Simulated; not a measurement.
# The cluster C4B2: single points with varied inputs

How do the results and run time of the cluster C4B2 respond when the settings are drawn wide?

The runs use an electronic-structure code, Gaussian basis; the settings change from run to run.

## Step 1: The relaxed structure

An earlier r2SCAN-D4/def2-SVP relaxation fixed the geometry.

6 atoms, charge 0, spin multiplicity 1.

Atoms are counted from 1 here; the program's logs count them from 0.

Bond lengths: B1–C5 1.382 Å, B1–C6 1.464 Å, B2–C3 1.555 Å, C3–C6 1.241 Å, C4–C5 1.293 Å. Angles: C5–B1–C6 179.8°, B2–C3–C6 166.3°, B1–C5–C4 179.7°, B1–C6–C3 179.3°.

Geometry (Å):

```xyz
6
charge 0, multiplicity 1
B     0.5011   -0.3559   -0.3822
B    -2.4497    1.7233    1.8294
C    -1.2311    0.9894    1.2004
C     2.2266   -1.6857   -1.9340
C     1.3949   -1.0429   -1.1820
C    -0.4418    0.3718    0.4684
```

## Step 2: wB97X-V/x2c-TZVPPall


Contents of in.yaml:

```yaml
crystal:
  periodic: [false, false, false]
  atoms:
    - {symbol: B, position_ang: [0.171004, -0.353893, -0.096040]}
    - {symbol: B, position_ang: [-2.790105, 1.784667, 1.648626]}
    - {symbol: C, position_ang: [-1.238307, 1.046367, 1.049964]}
    - {symbol: C, position_ang: [2.279473, -1.427579, -2.076145]}
    - {symbol: C, position_ang: [1.293098, -0.879472, -1.378639]}
    - {symbol: C, position_ang: [-0.436718, 0.138298, 0.742442]}
basis:
  gaussian: {orbitals: x2c-TZVPPall}
hamiltonian: {xc: {name: wB97X-V}}
scf: {omitted_lower_state_checks: [starts]}
```

On the command line:

```console
> dft run in.yaml --threads 4 --pin off --events-out ev --progress --plain --max-ram 3916MiB
```

The program printed:

```text
Functional definition: wB97X-V
  name "wB97X-V"
  cite "Mardirossian & Head-Gordon, Phys. Chem. Chem. Phys. 16, 9904 (2014) doi:10.1039/C3CP54374A"
  cite "Becke, J. Chem. Phys. 107, 8554 (1997) doi:10.1063/1.475007"
  cite "Vydrov & Van Voorhis, J. Chem. Phys. 133, 244103 (2010) doi:10.1063/1.3521275"
  parameter omega = 0.3/bohr
  parameter cx = 0.167
  parameter cx1 = 0.603
  parameter cx2 = 1.194
  parameter css0 = 0.556
  parameter css1 = -0.257
  parameter cos0 = 1.219
  parameter cos1 = -1.850
  parameter b = 6.0
  parameter c = 0.01
  exchange = spin_sum(e_x_unif_sr(omega)*poly(b97_u_x, 1 - cx, cx1, cx2)) + cx*exact_x_sr(omega) + exact_x_lr(omega)
  correlation = spin_sum(e_c_pw_same_spin*poly(b97_u_same, css0, css1))
      + integral(e_c_pw_opposite_spin*poly(b97_u_opposite, cos0, cos1)) + vv10(b, c)
these checks for a lower state are left out or cut short: starts
1060 factors; their error is unknown
248 factors; integrals over basis functions are off by at most 1.8e-5 eV
mean field evaluation 1: about -5477.9747 eV, gradient 5.3e1 eV
mean field evaluation 2: about -5324.3857 eV, gradient 1.7e2 eV
mean field evaluation 4: about -5486.0721 eV, gradient 9.9e0 eV
mean field evaluation 8: about -5486.4762 eV, gradient 3.4e-1 eV
mean field evaluation 16: about -5486.4853 eV, gradient 2.0e-2 eV
mean field -5486.48533663 eV, -201.6246172477 hartree, gradient 4.1e-5 eV, S^2 0.000000; 0 other end points of the search recorded, 0 dependent functions left out
reference -5486.48533442 eV, -201.6246171665 hartree; 17, 17 occupied and 169, 169 virtual orbitals, 1060 factors
Total energy: -5486.48533442 eV, -201.6246171665 hartree
Relativity: scalar
Checks for a lower state left out: starts
```

It took 3.7 s on 4 threads of Arm Neoverse V2, shared host.

## Step 3: PBE0/def2-SVPD

Set apart from the defaults: D3(BJ) dispersion, high accuracy.

Contents of in.yaml:

```yaml
crystal:
  periodic: [false, false, false]
  atoms:
    - {symbol: B, position_ang: [0.501107, -0.355857, -0.382221]}
    - {symbol: B, position_ang: [-2.449686, 1.723277, 1.829444]}
    - {symbol: C, position_ang: [-1.231134, 0.989366, 1.200374]}
    - {symbol: C, position_ang: [2.226630, -1.685705, -1.934024]}
    - {symbol: C, position_ang: [1.394859, -1.042866, -1.181984]}
    - {symbol: C, position_ang: [-0.441776, 0.371796, 0.468420]}
basis:
  gaussian: {orbitals: def2-SVPD}
hamiltonian: {xc: {name: PBE0}, dispersion: d3bj}
accuracy: high
scf: {omitted_lower_state_checks: [starts]}
output: {forces: true}
```

The command is unchanged.

The program printed:

```text
Functional definition: PBE0
  name "PBE0"
  cite "Adamo & Barone, J. Chem. Phys. 110, 6158 (1999) doi:10.1063/1.478522"
  cite "Perdew, Burke & Ernzerhof, Phys. Rev. Lett. 77, 3865 (1996) doi:10.1103/PhysRevLett.77.3865"
  parent pbe
  parameter a = 0.25
  parameter kappa = 0.804
  parameter beta = 0.06672455060314922
  exchange = (1 - a)*pbe_x(kappa = kappa, mu = beta*pi^2/3) + a*exact_x
  correlation = pbe_c(beta = beta)
these checks for a lower state are left out or cut short: starts
2291 factors; integrals over basis functions are off by at most 2.8e-9 eV
mean field evaluation 1: about -5473.9165 eV, gradient 4.4e1 eV
mean field evaluation 2: about -5452.3687 eV, gradient 8.6e1 eV
mean field evaluation 4: about -5478.9946 eV, gradient 1.1e1 eV
mean field evaluation 8: about -5479.3324 eV, gradient 3.6e-1 eV
mean field evaluation 16: about -5479.5099 eV, gradient 2.2e-4 eV
mean field -5479.50986517 eV, -201.3682733998 hartree, gradient 7.3e-8 eV, S^2 0.000000; 0 other end points of the search recorded, 0 dependent functions left out
the calculation of the forces begins
reference -5479.50986886 eV, -201.3682735352 hartree; 17, 17 occupied and 103, 103 virtual orbitals, 2291 factors
Total energy: -5479.64031072 eV, -201.3730671855 hartree
Atom 0 at     0.501107    -0.355857    -0.382221 Å, force     0.365480    -0.274496    -0.312433 eV/Å
Atom 1 at    -2.449686     1.723277     1.829444 Å, force    -0.025345     0.034093     0.055991 eV/Å
Atom 2 at    -1.231134     0.989366     1.200374 Å, force     0.521459    -0.442282    -0.562515 eV/Å
Atom 3 at     2.226630    -1.685705    -1.934024 Å, force    -0.326383     0.253878     0.298737 eV/Å
Atom 4 at     1.394859    -1.042866    -1.181984 Å, force     0.094884    -0.076309    -0.092751 eV/Å
Atom 5 at    -0.441776     0.371796     0.468420 Å, force    -0.630096     0.505116     0.612971 eV/Å
Dipole moment:    -0.198670     0.218152     0.326697 e Å
Checks for a lower state left out: starts
```

Wall time 3 s (4 threads of Arm Neoverse V2, shared host).

Largest force 1.014 eV/Å, dipole 2.11 D.

## Step 4: PBE0/ANO-RCC-VTZP

Options: charge +1, multiplicity 2, restricted open-shell orbitals.

Edit in.yaml of step 3 so:

```diff
@@ -10,6 +10,5 @@
 basis:
-  gaussian: {orbitals: def2-SVPD}
-hamiltonian: {xc: {name: PBE0}, dispersion: d3bj}
-accuracy: high
-scf: {omitted_lower_state_checks: [starts]}
-output: {forces: true}
+  gaussian: {orbitals: ANO-RCC-VTZP}
+total_charge: 1
+magnetization: {spin_polarized: false, initial_magnetization: 1}
+hamiltonian: {xc: {name: PBE0}}
```

The command is unchanged.

The program printed:

```text
Functional definition: PBE0
  name "PBE0"
  cite "Adamo & Barone, J. Chem. Phys. 110, 6158 (1999) doi:10.1063/1.478522"
  cite "Perdew, Burke & Ernzerhof, Phys. Rev. Lett. 77, 3865 (1996) doi:10.1103/PhysRevLett.77.3865"
  parent pbe
  parameter a = 0.25
  parameter kappa = 0.804
  parameter beta = 0.06672455060314922
  exchange = (1 - a)*pbe_x(kappa = kappa, mu = beta*pi^2/3) + a*exact_x
  correlation = pbe_c(beta = beta)
1388 factors; their error is unknown
mean field evaluation 1: about -5447.9040 eV, gradient 8.3e1 eV
mean field evaluation 2: about -5062.4196 eV, gradient 2.7e2 eV
mean field evaluation 4: about -5375.9815 eV, gradient 1.3e2 eV
mean field evaluation 8: about -5477.2257 eV, gradient 1.4e1 eV
mean field evaluation 16: about -5478.0203 eV, gradient 1.8e0 eV
mean field evaluation 32: about -5414.6069 eV, gradient 9.4e1 eV
mean field evaluation 64: about -5473.1727 eV, gradient 1.6e1 eV
mean field -5478.06006523 eV, -201.3149942346 hartree, gradient 1.6e-5 eV, S^2 0.750000; 2 other end points of the search recorded, 0 dependent functions left out
reference -5478.06010844 eV, -201.3149958226 hartree; 17, 16 occupied and 163, 164 virtual orbitals, 1388 factors
Total energy: -5478.06010844 eV, -201.3149958226 hartree
Relativity: scalar
```

Run time: 8 s. Hardware: 4 threads of Arm Neoverse V2, shared host; peak memory 0.55 GiB.

## Step 5: The runs in one table

| level | charge | multiplicity | geometry | functions | energy (eV) | time |
| --- | --- | --- | --- | --- | --- | --- |
| wB97X-V/x2c-TZVPPall | 0 | 1 | shaken | 186 | -5486.485 | 3.7 s |
| PBE0/def2-SVPD | 0 | 1 | relaxed | 120 | -5479.640 | 3 s |
| PBE0/ANO-RCC-VTZP | 1 | 2 | relaxed | 180 | -5478.060 | 8 s |

## Step 6: Summary of results

| quantity | value |
| --- | --- |
| runs | 3 |
| quickest | PBE0/def2-SVPD, 3 s |
| slowest | PBE0/ANO-RCC-VTZP, 8 s |

What this shows: The runs differ in state or geometry as well as level, so their energies can't be set against each other. Run time spans a factor of 3, from PBE0/def2-SVPD to PBE0/ANO-RCC-VTZP. The jobs differ in tasks and options as well as level. At the r2SCAN-D4/def2-SVP geometry and in the same state, the sound runs without point charges leave forces up to 1.01 eV/Å (PBE0/def2-SVPD).
